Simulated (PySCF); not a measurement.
**tert-butyl acetate (C₆H₁₂O₂): geometry, NMR shifts and electronic excitations**

Aim: predict the NMR shifts and electronic excitations of tert-butyl acetate (C₆H₁₂O₂) (`CC(=O)OC(C)(C)C`).

Computed with PySCF 2.14.0, with density-fitted response routines of our own, on a single molecule in the gas phase. Atoms are numbered from 0 throughout.

### Step 1. Starting geometry

20 atoms, charge 0, multiplicity 1; geometry from: GFN2-xTB.

Bonds of the start (Å): C0–C1 1.51, C1–O2 1.20, C1–O3 1.33, O3–C4 1.45, C4–C5 1.53, C4–C6 1.53, C4–C7 1.53, C0–H8 1.09, C0–H9 1.09, C0–H10 1.09, C5–H11 1.09, C5–H12 1.09, C5–H13 1.09, C6–H14 1.09, C6–H15 1.09, C6–H16 1.09, C7–H17 1.09, C7–H18 1.09, C7–H19 1.09.

### Step 2. Geometry optimisation at PBE0-D3(BJ)/def2-SVP

The job: settings as JSON, then the geometry in Å.

```
{"job": {"xc": "PBE0", "basis": "def2-SVP", "d3": "d3bj", "grid": 1, "kind": "geom"}, "charge": 0, "multiplicity": 1}
C      2.963360     0.041830    -0.331013
C      1.589815    -0.471254     0.034946
O      1.394476    -1.494993     0.637464
O      0.655961     0.371828    -0.394791
C     -0.755765     0.133211    -0.154865
C     -1.453228     1.329872    -0.802427
C     -1.034262     0.099305     1.347405
C     -1.190310    -1.168759    -0.826346
H      3.557041    -0.774064    -0.734340
H      3.450959     0.400415     0.573281
H      2.886276     0.852078    -1.048619
H     -2.529845     1.232349    -0.699356
H     -1.200596     1.382972    -1.858150
H     -1.133309     2.251770    -0.324228
H     -0.542500    -0.755279     1.803625
H     -2.104048     0.023736     1.520065
H     -0.665607     1.009578     1.815852
H     -0.688181    -2.015826    -0.367354
H     -2.264109    -1.293737    -0.718618
H     -0.941277    -1.144354    -1.885263
```

**Question.** This job is followed by: GIAO PBE0/pcSseg-1 NMR shielding, non-relativistic, gas phase; TDDFT CAM-B3LYP/def2-SVPD, vertical, gas phase, core orbitals frozen in the response; GIAO CAM-B3LYP/pcSseg-1 NMR shielding, non-relativistic, gas phase. What will the session give for the following? point group; rotational constants (main isotopes); 13C shifts against TMS (PBE0/pcSseg-1, means over atoms taken as alike); 1H shifts against TMS (PBE0/pcSseg-1, means over atoms taken as alike); 17O shifts against H2O (PBE0/pcSseg-1); lowest singlet (CAM-B3LYP/def2-SVPD); brightest single state of those computed; lowest triplet; vertical ionisation energy (ΔSCF); range of the shift of O2.

The runs gave:

| quantity | value |
| --- | --- |
| point group | C1 |
| rotational constants (main isotopes) | 3.32, 1.45, 1.31 GHz |
| 13C shifts against TMS (PBE0/pcSseg-1, means over atoms taken as alike) | 174.0, 78.0, 28.3, 23.3 ppm |
| 1H shifts against TMS (PBE0/pcSseg-1, means over atoms taken as alike) | 1.94, 1.43 ppm |
| 17O shifts against H2O (PBE0/pcSseg-1) | 444.3, 256.6 ppm |
| measured, and computed on the same scale | C4 δ 79.9, 78.0; C5 δ 28.1, 28.3; H11 δ 1.45, 1.43 ppm |
| lowest singlet (CAM-B3LYP/def2-SVPD) | 5.83 eV (212 nm), f = 0.001 |
| brightest single state of those computed | state 3, 8.12 eV, f = 0.114 |
| lowest triplet | 5.37 eV |
| vertical ionisation energy (ΔSCF) | 10.02 eV |
| range of the shift of O2 | 444.3 to 451.7 ppm |

In words: Relaxing lowered the energy by 0.042 eV in 4 steps; the close pair that moved most is C6–H15, from 1.086 to 1.100 Å. H8, H9, H10 (mean) (hydrogen on a methyl carbon α to a carbonyl) lies farthest downfield among hydrogen, at 1.94 ppm; α to C=O. At PBE0/pcSseg-1: The widest tensor belongs to O2: span 692 ppm, with a paramagnetic part of -515 ppm. 2 measured 13C shifts can be compared: mean absolute error 1.0 ppm, mean signed error -0.9 ppm. The one measured 1H shift is missed by -0.02 ppm (computed less measured, unscaled). Vibration, temperature and solvent are missing from the calculation, and it holds one conformer, so part of the miss against the measured shifts is not the functional's. The first singlet state (HOMO→LUMO+1 0.90) lies at 5.83 eV and is dark; of the 10 states computed, the strongest absorption comes from state 3 at 8.12 eV. The lowest triplet lies 0.47 eV below the lowest singlet (triplets in Tamm-Dancoff, singlets in full TDDFT). ΔSCF puts the ionisation energy at 10.02 eV, 0.79 eV above −ε(HOMO). The dipole moment, 1.98 D, compares with 1.91 D measured (one conformer here). Across the 2 runs the shift of O2 moves most, between 444.3 (PBE0/pcSseg-1) and 451.7 ppm (CAM-B3LYP/pcSseg-1). Part of that comes from the computed reference.

**Sources of the measured values.**

From Pretsch, Buehlmann, Badertscher, Structure Determination of Organic Compounds, 4th ed. (2009), for a solution: 13C shift of C4 against TMS 79.9 ppm; 13C shift of C5, C6, C7 against TMS 28.1 ppm; 1H shift of H11, H12, H13, H14, H15 and 4 more against TMS 1.45 ppm.

Muller, Mokrushina, Arlt, J. Chem. Eng. Data 57 (2012) 1231, supporting information reports: dipole moment (phase not stated) 1.91 D.

Wall times with 20 atoms in the input: PBE0/pcSseg-1 NMR shielding, 27 s; CAM-B3LYP/pcSseg-1 NMR shielding, 32 s; PBE0-D3(BJ)/def2-SVP geometry optimisation, 61 s; TDDFT CAM-B3LYP/def2-SVPD, 3.8 min. They ran on one thread (processor not recorded). Each time covers all that its run computed.
